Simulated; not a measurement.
# WH+ (singlet): from Hartree-Fock to the top rungs at distance W1–H2 = 1.679 Å, def2-SVP

How much of the correlation energy of WH+ (singlet) does each wave-function method recover here?

The runs use an electronic-structure code, Gaussian basis; def2-SVP, core rule «outside noble gas», up to 4 orbitals frozen.

Plan: UHF; CCSD(T) on RHF; CCSD(T) on UHF; CISD; CCSDT(Q) on RHF; CCSDT(Q) on UHF; CASSCF and MRCISD+Q, 2 electrons in 2 orbitals; CASSCF and NEVPT2, 2 electrons in 2 orbitals; CASSCF and MRCISD+Q, 6 electrons in 7 orbitals; CASSCF and NEVPT2, 6 electrons in 7 orbitals; Full CI.

32 further runs of the same task are left out: 8 for a known fault of the program, 21 that didn't finish, 3 set aside as unsound or not needed.

## (1) The geometry

The geometry derives from a PBE0/def2-TZVP stationary point (not a proven minimum). One bond is set to the value named and the two fragments are kept rigid. No spin-orbit coupling is included. Elements past krypton take def2 core potentials.

2 atoms, charge 1, spin multiplicity 1.

Atoms are counted from 1 here; the program's logs count them from 0.

Bond lengths: W1–H2 1.679 Å.

In the tables R marks a restricted determinant and U an unrestricted one; 'pair' is the active space of 2 electrons in 2 orbitals; 'valence' is the active space of 6 electrons in 7 orbitals; energies count from the table's Hartree-Fock row.

## (2) UHF

Contents of in.yaml:

```yaml
crystal:
  periodic: [false, false, false]
  atoms:
    - {symbol: W, position_ang: [0.000000, 0.000000, 0.000000]}
    - {symbol: H, position_ang: [0.000000, 0.000000, 1.679200]}
basis:
  gaussian: {orbitals: def2-SVP}
total_charge: 1
magnetization: {spin_polarized: true, initial_magnetization: 0}
hamiltonian: {xc: hf}
output: {orbitals: {seedname: orbitals}}
```

Launch:

```console
> dft run in.yaml --threads 1 --pin off --events-out ev --progress --plain --max-ram 2393MiB
```

Output:

```text
Functional definition: HF
  name "HF"
  cite "Fock, Z. Phys. 61, 126 (1930) doi:10.1007/BF01340294"
  parent pbe
  exchange = exact_x
  correlation = 0
372 factors; integrals over basis functions are off by at most 9.9e-4 eV
mean field evaluation 1: about -1807.6946 eV, gradient 1.1e1 eV
mean field evaluation 2: about -1807.6965 eV, gradient 1.1e1 eV
mean field evaluation 4: about -1808.6437 eV, gradient 2.1e0 eV
mean field evaluation 8: about -1809.4611 eV, gradient 1.2e0 eV
mean field evaluation 16: about -1809.7238 eV, gradient 2.5e-3 eV
mean field evaluation 32: about -1811.5117 eV, gradient 5.2e-1 eV
mean field evaluation 64: about -1811.6389 eV, gradient 4.6e-3 eV
mean field evaluation 96: about -1811.6190 eV, gradient 1.1e-1 eV
mean field evaluation 128: about -1811.6153 eV, gradient 3.1e-1 eV
mean field evaluation 160: about -1811.1593 eV, gradient 7.6e-1 eV
mean field evaluation 192: about -1811.5014 eV, gradient 1.3e-1 eV
mean field evaluation 224: about -1811.5050 eV, gradient 1.0e-2 eV
mean field evaluation 256: about -1810.7790 eV, gradient 7.0e-1 eV
mean field evaluation 288: about -1810.5211 eV, gradient 1.1e-1 eV
mean field evaluation 320: about -1810.3677 eV, gradient 1.7e-1 eV
mean field evaluation 352: about -1811.4539 eV, gradient 2.5e-1 eV
mean field evaluation 384: about -1810.2049 eV, gradient 2.3e0 eV
mean field evaluation 416: about -1811.0936 eV, gradient 4.5e-4 eV
mean field evaluation 448: about -1811.4821 eV, gradient 1.3e0 eV
mean field -1811.63890229 eV, -66.5765016864 hartree, gradient 2.1e-6 eV, S^2 1.987969; 18 other end points of the search recorded, 0 dependent functions left out
reference -1811.63890229 eV, -66.5765016864 hartree; 7, 7 occupied and 30, 30 virtual orbitals, 372 factors
Total energy: -1811.63890229 eV, -66.5765016864 hartree
```

Run time: 2 s. Hardware: 1 thread of Arm Neoverse V1, shared host.

From the report: ⟨S²⟩ of the determinant 1.988 (pure singlet: 0.00). The determinant is far from a pure spin state, so its energy mixes those of several spin states (harmless only where they are near-degenerate, as at dissociation).

The unrestricted solution breaks the spin symmetry, so the restricted determinant is unstable here.

## (3) CCSD(T) on RHF

in.yaml, as its differences from that of step 2:

```diff
@@ -8,4 +8,3 @@
 total_charge: 1
-magnetization: {spin_polarized: true, initial_magnetization: 0}
-hamiltonian: {xc: hf}
-output: {orbitals: {seedname: orbitals}}
+magnetization: {spin_polarized: false}
+correlation: {method: ccsd_t, electrons: outside_noble_gas}
```

Same command.

Output, shortened:

```text
Functional definition: HF
  name "HF"
  cite "Fock, Z. Phys. 61, 126 (1930) doi:10.1007/BF01340294"
  parent pbe
[...]
372 factors; integrals over basis functions are off by at most 9.9e-4 eV
[...]
mean field -1809.76385189 eV, -66.5075948549 hartree, gradient 5.1e-6 eV, S^2 0.000000; 18 other end points of the search recorded, 0 dependent functions left out; unrestricted orbitals would lower it
[...]
determinant -1809.76385189 eV, -66.5075948549 hartree, with singles and doubles -1812.56376955 eV, -66.6104899311 hartree
determinant -1809.72379182 eV, -66.5061226746 hartree, with singles and doubles -1812.62939192 eV, -66.6129015087 hartree
determinant -1809.50577433 eV, -66.4981106795 hartree, with singles and doubles -1812.54000277 eV, -66.6096165181 hartree
determinant -1809.24616979 eV, -66.4885703888 hartree, with singles and doubles -1812.63212512 eV, -66.6130019521 hartree
[...]
determinant -1807.54807515 eV, -66.4261665617 hartree, with singles and doubles -1811.03297512 eV, -66.5542342736 hartree
determinant -1809.24616979 eV, -66.4885703888 hartree, with no singles and doubles
unrestricted determinant -1811.63890229 eV, -66.5765016864 hartree, S^2 1.9880
4 core orbitals not correlated: weight in the atoms' cores, before any rotation towards them, 0.999 or more for the frozen orbitals, at most 0.000 for the correlated occupied ones
reference -1809.13814246 eV, -66.4846004577 hartree; 3, 3 occupied and 30, 30 virtual orbitals, 372 factors
second order -2.34261844 eV of doubles, -0.00000000 eV of singles
cycle   1  -3.56202091 eV  change   -8.2e-7 eV  update   8.6e-6
[...]
cycle  25  -3.56201976 eV  change   -5.5e-6 eV  update   1.6e-6
perturbative correction -0.70667201 eV, -0.0259697173 hartree
WARN: the results are in doubt because among natural orbitals the method converges to other amplitudes
Total energy: -1813.40683423 eV, -66.6414719867 hartree
In doubt: among natural orbitals the method converges to other amplitudes
```

It took 7.5 s on 1 thread of Arm Neoverse V1, shared host.

From the report: correlation -4.2687 eV; T1 0.027; largest double amplitude 0.45. The program marks this result as in doubt; its last lines say why.

## (4) CCSD(T) on UHF

in.yaml, as its differences from that of step 3:

```diff
@@ -8,3 +8,3 @@
 total_charge: 1
-magnetization: {spin_polarized: false}
+magnetization: {spin_polarized: true, initial_magnetization: 0}
 correlation: {method: ccsd_t, electrons: outside_noble_gas}
```

Same command.

Output, shortened:

```text
Functional definition: HF
  name "HF"
  cite "Fock, Z. Phys. 61, 126 (1930) doi:10.1007/BF01340294"
  parent pbe
[...]
372 factors; integrals over basis functions are off by at most 9.9e-4 eV
[...]
mean field -1811.63890229 eV, -66.5765016864 hartree, gradient 2.3e-6 eV, S^2 1.987969; 70 other end points of the search recorded, 0 dependent functions left out
determinant -1811.63890229 eV, -66.5765016864 hartree, with singles and doubles -1814.36040509 eV, -66.6765150696 hartree
determinant -1811.51824224 eV, -66.5720675112 hartree, with singles and doubles -1814.25510959 eV, -66.6726455310 hartree
determinant -1811.50501718 eV, -66.5715814993 hartree, with singles and doubles -1814.24818853 eV, -66.6723911869 hartree
determinant -1811.45405873 eV, -66.5697088106 hartree, with singles and doubles -1814.23761638 eV, -66.6720026677 hartree
[...]
determinant -1809.76385188 eV, -66.5075948545 hartree, with singles and doubles -1812.56656866 eV, -66.6105927965 hartree
determinant -1809.58629018 eV, -66.5010695823 hartree, with singles and doubles -1813.27343152 eV, -66.6365695276 hartree
determinant -1809.13814246 eV, -66.4846004576 hartree, with singles and doubles -1812.41924717 eV, -66.6051788316 hartree
4 core orbitals not correlated: weight in the atoms' cores, before any rotation towards them, 0.999 or more for the frozen orbitals, at most 0.000 for the correlated occupied ones
reference -1811.63890229 eV, -66.5765016864 hartree; 3, 3 occupied and 30, 30 virtual orbitals, 372 factors
second order -1.98638379 eV of doubles, -0.00000000 eV of singles
cycle   1  -3.08111774 eV  change   -1.8e-6 eV  update   5.0e-6
[...]
cycle   2  -3.08114331 eV  change   -4.7e-7 eV  update   1.5e-6
perturbative correction -0.54594760 eV, -0.0200632043 hartree
WARN: the results are in doubt because among natural orbitals the method converges to other amplitudes
Total energy: -1815.26599320 eV, -66.7097948188 hartree
In doubt: among natural orbitals the method converges to other amplitudes
```

Wall time 67 s (1 thread of Arm Neoverse V1, shared host).

From the report: ⟨S²⟩ of the determinant 1.988 (pure singlet: 0.00); correlation -3.6271 eV; T1 0.046; largest double amplitude 0.44. The determinant is far from a pure spin state, so its energy mixes those of several spin states (harmless only where they are near-degenerate, as at dissociation). Mind the lines of doubt at the end of the log.

## (5) CISD

in.yaml, as its differences from that of step 4:

```diff
@@ -8,3 +8,2 @@
 total_charge: 1
-magnetization: {spin_polarized: true, initial_magnetization: 0}
-correlation: {method: ccsd_t, electrons: outside_noble_gas}
+correlation: {active_space: {ras: {orbitals: [3, 0, 30], electrons: 6, max_holes: 2, max_particles: 2}, fixed_orbitals: true}}
```

Same command.

Output, shortened:

```text
Functional definition: HF
  name "HF"
  cite "Fock, Z. Phys. 61, 126 (1930) doi:10.1007/BF01340294"
  parent pbe
[...]
372 factors; integrals over basis functions are off by at most 9.9e-4 eV
[...]
mean field -1809.76385189 eV, -66.5075948549 hartree, gradient 5.1e-6 eV, S^2 0.000000; 13 other end points of the search recorded, 0 dependent functions left out
reference -1809.76385189 eV, -66.5075948549 hartree; 7, 7 occupied and 30, 30 virtual orbitals, 372 factors
state -1812.43178182 eV, -66.6056394716 hartree
Total energy: -1812.43178182 eV, -66.6056394716 hartree
```

Wall time 1.1 s (1 thread of Arm Neoverse V1, shared host).

From the report: 5,473 determinants.

## (6) CCSDT(Q) on RHF

in.yaml, as its differences from that of step 5:

```diff
@@ -8,2 +8,3 @@
 total_charge: 1
-correlation: {active_space: {ras: {orbitals: [3, 0, 30], electrons: 6, max_holes: 2, max_particles: 2}, fixed_orbitals: true}}
+magnetization: {spin_polarized: false}
+correlation: {method: ccsdt_q, electrons: outside_noble_gas}
```

Same command.

Output, shortened:

```text
Functional definition: HF
  name "HF"
  cite "Fock, Z. Phys. 61, 126 (1930) doi:10.1007/BF01340294"
  parent pbe
[...]
654 factors; integrals over basis functions are off by at most 2.1e-7 eV
[...]
mean field -1809.76385846 eV, -66.5075950965 hartree, gradient 3.9e-6 eV, S^2 0.000000; 18 other end points of the search recorded, 0 dependent functions left out; unrestricted orbitals would lower it
[...]
determinant -1809.76385846 eV, -66.5075950965 hartree, with singles and doubles -1812.56354365 eV, -66.6104816294 hartree
determinant -1809.72379885 eV, -66.5061229330 hartree, with singles and doubles -1812.62934117 eV, -66.6128996437 hartree
determinant -1809.50578207 eV, -66.4981109639 hartree, with singles and doubles -1812.53582221 eV, -66.6094628852 hartree
determinant -1809.24617622 eV, -66.4885706249 hartree, with singles and doubles -1812.62919048 eV, -66.6128941058 hartree
[...]
determinant -1809.24617622 eV, -66.4885706249 hartree, with no singles and doubles
unrestricted determinant -1811.63891109 eV, -66.5765020097 hartree, S^2 1.9880
4 core orbitals not correlated: weight in the atoms' cores, before any rotation towards them, 0.999 or more for the frozen orbitals, at most 0.000 for the correlated occupied ones
reference -1809.13814902 eV, -66.4846006986 hartree; 3, 3 occupied and 30, 30 virtual orbitals, 654 factors
second order -2.34265283 eV of doubles, -0.00000000 eV of singles
cycle   1  -2.69622004 eV  change   -3.5e-1 eV  update   8.5e-2
[...]
the amplitudes didn't converge, or were refused; trying again from the screening CCSD amplitudes
[...]
cycle  15  -4.41584091 eV  change   -3.5e-7 eV  update   2.9e-7
perturbative correction 0.18635608 eV, 0.0068484594 hartree
WARN: these amplitudes may be one of several solutions (largest doubles amplitude 0.92, level shift 0.00 eV)
WARN: the results are in doubt because a second pair is broken (1.76)
Total energy: -1813.36763385 eV, -66.6400313993 hartree
In doubt: a second pair is broken (1.76)
```

Wall time 35 s (1 thread of Arm Neoverse V1, shared host).

From the report: correlation -4.2295 eV; T1 0.030; largest double amplitude 0.92. Mind the lines of doubt at the end of the log.

## (7) CCSDT(Q) on UHF

in.yaml, as its differences from that of step 6:

```diff
@@ -8,3 +8,3 @@
 total_charge: 1
-magnetization: {spin_polarized: false}
+magnetization: {spin_polarized: true, initial_magnetization: 0}
 correlation: {method: ccsdt_q, electrons: outside_noble_gas}
```

Same command.

Output, shortened:

```text
Functional definition: HF
  name "HF"
  cite "Fock, Z. Phys. 61, 126 (1930) doi:10.1007/BF01340294"
  parent pbe
[...]
654 factors; integrals over basis functions are off by at most 2.1e-7 eV
[...]
mean field -1811.63891109 eV, -66.5765020098 hartree, gradient 5.9e-7 eV, S^2 1.987969; 68 other end points of the search recorded, 0 dependent functions left out
determinant -1811.63891109 eV, -66.5765020098 hartree, with singles and doubles -1814.36278972 eV, -66.6766027030 hartree
determinant -1811.51825086 eV, -66.5720678279 hartree, with singles and doubles -1814.25510557 eV, -66.6726453834 hartree
determinant -1811.50502582 eV, -66.5715818166 hartree, with singles and doubles -1814.24818196 eV, -66.6723909454 hartree
determinant -1811.45406731 eV, -66.5697091258 hartree, with singles and doubles -1814.27029617 eV, -66.6732036276 hartree
[...]
determinant -1809.58630003 eV, -66.5010699446 hartree, with singles and doubles -1813.27342632 eV, -66.6365693363 hartree
determinant -1809.58549830 eV, -66.5010404813 hartree, with singles and doubles -1813.16751773 eV, -66.6326772676 hartree
determinant -1809.13814902 eV, -66.4846006985 hartree, with singles and doubles -1812.41925472 eV, -66.6051791091 hartree
4 core orbitals not correlated: weight in the atoms' cores, before any rotation towards them, 0.999 or more for the frozen orbitals, at most 0.000 for the correlated occupied ones
reference -1811.63891109 eV, -66.5765020098 hartree; 3, 3 occupied and 30, 30 virtual orbitals, 654 factors
second order -1.98638328 eV of doubles, -0.00000000 eV of singles
cycle   1  -2.28946263 eV  change   -3.0e-1 eV  update   6.9e-2
[...]
cycle  13  -4.03131854 eV  change    8.5e-9 eV  update   2.5e-8
perturbative correction 0.28940544 eV, 0.0106354538 hartree
WARN: the results are in doubt because among natural orbitals the method converges to other amplitudes
Total energy: -1815.38082420 eV, -66.7140147799 hartree
In doubt: among natural orbitals the method converges to other amplitudes
```

Run time: 99 s. Hardware: 1 thread of Arm Neoverse V1, shared host.

From the report: ⟨S²⟩ of the determinant 1.988 (pure singlet: 0.00); correlation -3.7419 eV; T1 0.072; largest double amplitude 1.02. The determinant is far from a pure spin state, so its energy mixes those of several spin states (harmless only where they are near-degenerate, as at dissociation). Mind the lines of doubt at the end of the log.

## (8) CASSCF and MRCISD+Q, 2 electrons in 2 orbitals

in.yaml, as its differences from that of step 7:

```diff
@@ -8,3 +8,2 @@
 total_charge: 1
-magnetization: {spin_polarized: true, initial_magnetization: 0}
-correlation: {method: ccsdt_q, electrons: outside_noble_gas}
+correlation: {method: fic_mrcisd_q, electrons: outside_noble_gas, active_space: {window: {electrons: 2, orbitals: 2}}}
```

Launched as before.

Output, shortened:

```text
Functional definition: HF
  name "HF"
  cite "Fock, Z. Phys. 61, 126 (1930) doi:10.1007/BF01340294"
  parent pbe
[...]
372 factors; integrals over basis functions are off by at most 9.9e-4 eV
[...]
mean field -1809.76385189 eV, -66.5075948549 hartree, gradient 5.1e-6 eV, S^2 0.000000; 13 other end points of the search recorded, 0 dependent functions left out; unrestricted orbitals would lower it
reference -1809.72379182 eV, -66.5061226746 hartree; 7, 7 occupied and 30, 30 virtual orbitals, 372 factors
state -1810.29620311 eV, -66.5271584013 hartree
contracted CI cycle   1: correlation 0.00000000 eV, 0.0000000000 hartree, residual 1.10e1 eV
contracted CI cycle   2: correlation -2.03504748 eV, -0.0747866155 hartree, residual 1.90e0 eV
contracted CI cycle   3: correlation -2.15383655 eV, -0.0791520333 hartree, residual 1.05e0 eV
contracted CI cycle   4: correlation -2.19456730 eV, -0.0806488608 hartree, residual 6.43e-1 eV
[...]
contracted CI cycle  14: correlation -2.56174844 eV, -0.0941425188 hartree, residual 4.32e-3 eV
contracted CI cycle  15: correlation -2.56174934 eV, -0.0941425519 hartree, residual 2.38e-3 eV
contracted CI cycle  16: correlation -2.56174958 eV, -0.0941425608 hartree, residual 1.17e-3 eV
contracted CI cycle  17: correlation -2.56174964 eV, -0.0941425630 hartree, residual 6.63e-4 eV
contracted CI cycle  18: correlation -2.56174966 eV, -0.0941425637 hartree, residual 3.97e-4 eV
state -1810.20966412 eV, -66.5239781524 hartree; corrected -1813.01548874 eV, -66.6270903051 hartree
state -1810.20966412 eV, -66.5239781524 hartree; corrected -1813.01548874 eV, -66.6270903051 hartree
the orbitals are reached from a further start. From the first start the search ends at -1810.29574819 eV, -66.5271416835 hartree
WARN: the results are in doubt because another end's mean lies 0.087 eV lower, and its corrected mean 0.294 eV higher
Total energy: -1813.01548874 eV, -66.6270903051 hartree
In doubt: another end's mean lies 0.087 eV lower, and its corrected mean 0.294 eV higher
```

It took 3 s on 1 thread of Arm Neoverse V1, shared host.

From the report: 4 determinants; active occupations 1.28, 0.72. Mind the lines of doubt at the end of the log.

## (9) CASSCF and NEVPT2, 2 electrons in 2 orbitals

in.yaml, as its differences from that of step 8:

```diff
@@ -8,2 +8,2 @@
 total_charge: 1
-correlation: {method: fic_mrcisd_q, electrons: outside_noble_gas, active_space: {window: {electrons: 2, orbitals: 2}}}
+correlation: {method: sc_nevpt2, electrons: outside_noble_gas, active_space: {window: {electrons: 2, orbitals: 2}}}
```

Same command.

Output, shortened:

```text
Functional definition: HF
  name "HF"
  cite "Fock, Z. Phys. 61, 126 (1930) doi:10.1007/BF01340294"
  parent pbe
[...]
372 factors; integrals over basis functions are off by at most 9.9e-4 eV
[...]
mean field -1809.76385189 eV, -66.5075948549 hartree, gradient 5.1e-6 eV, S^2 0.000000; 13 other end points of the search recorded, 0 dependent functions left out; unrestricted orbitals would lower it
reference -1809.72379182 eV, -66.5061226746 hartree; 7, 7 occupied and 30, 30 virtual orbitals, 372 factors
state -1810.29620311 eV, -66.5271584013 hartree
state -1810.29620311 eV, -66.5271584013 hartree; corrected -1812.05037507 eV, -66.5916230320 hartree
state -1810.20966412 eV, -66.5239781524 hartree
state -1810.20966412 eV, -66.5239781524 hartree; corrected -1812.29329573 eV, -66.6005502017 hartree
state -1810.20966412 eV, -66.5239781524 hartree; corrected -1812.29329573 eV, -66.6005502017 hartree
the orbitals are reached from a further start. From the first start the search ends at -1810.29574819 eV, -66.5271416835 hartree
WARN: the results are in doubt because another end's mean lies 0.087 eV lower, and its corrected mean 0.243 eV higher
Total energy: -1812.29329573 eV, -66.6005502017 hartree
In doubt: another end's mean lies 0.087 eV lower, and its corrected mean 0.243 eV higher
```

Wall time 2.8 s (1 thread of Arm Neoverse V1, shared host).

From the report: 4 determinants; active occupations 1.28, 0.72. Mind the lines of doubt at the end of the log.

## (10) CASSCF and MRCISD+Q, 6 electrons in 7 orbitals

Contents of in.yaml:

```yaml
crystal:
  periodic: [false, false, false]
  atoms:
    - {symbol: W, position_ang: [0.000000, 0.000000, 0.000000]}
    - {symbol: H, position_ang: [0.000000, 0.000000, 1.679200]}
basis:
  gaussian: {orbitals: def2-SVP}
total_charge: 1
correlation: {method: fic_mrcisd_q, electrons: outside_noble_gas, active_space: {window: {electrons: 6, orbitals: 7}, shells: [{species: H, l: s, shell: 1}, {species: W, l: s, shell: 6}, {species: W, l: d, shell: 5}]}}
```

Same command.

Output, shortened:

```text
Functional definition: HF
  name "HF"
  cite "Fock, Z. Phys. 61, 126 (1930) doi:10.1007/BF01340294"
  parent pbe
[...]
654 factors; integrals over basis functions are off by at most 2.1e-7 eV
[...]
mean field -1809.76385846 eV, -66.5075950965 hartree, gradient 3.9e-6 eV, S^2 0.000000; 13 other end points of the search recorded, 0 dependent functions left out; unrestricted orbitals would lower it
reference -1809.76385846 eV, -66.5075950965 hartree; 7, 7 occupied and 30, 30 virtual orbitals, 654 factors
state -1811.71314448 eV, -66.5792300363 hartree
contracted CI cycle   1: correlation 0.00000000 eV, 0.0000000000 hartree, residual 1.03e1 eV
contracted CI cycle   2: correlation -1.74687977 eV, -0.0641966476 hartree, residual 1.61e0 eV
contracted CI cycle   3: correlation -1.79587297 eV, -0.0659971144 hartree, residual 4.29e-1 eV
contracted CI cycle   4: correlation -1.80003847 eV, -0.0661501937 hartree, residual 1.32e-1 eV
contracted CI cycle   5: correlation -1.80039440 eV, -0.0661632740 hartree, residual 4.14e-2 eV
contracted CI cycle   6: correlation -1.80043159 eV, -0.0661646406 hartree, residual 1.14e-2 eV
contracted CI cycle   7: correlation -1.80043429 eV, -0.0661647400 hartree, residual 3.24e-3 eV
contracted CI cycle   8: correlation -1.80043454 eV, -0.0661647491 hartree, residual 1.07e-3 eV
state -1811.71314448 eV, -66.5792300363 hartree; corrected -1813.58237437 eV, -66.6479229680 hartree
Total energy: -1813.58237437 eV, -66.6479229680 hartree
Checks for a lower state left out: starts, orbital_swaps
```

Run time: 2.5 s. Hardware: 1 thread of Arm Neoverse V1, shared host.

From the report: 325 determinants; active occupations 1.95, 1.00, 1.00, 0.99, 0.88, 0.13, 0.05.

[end of part 1 of 2]
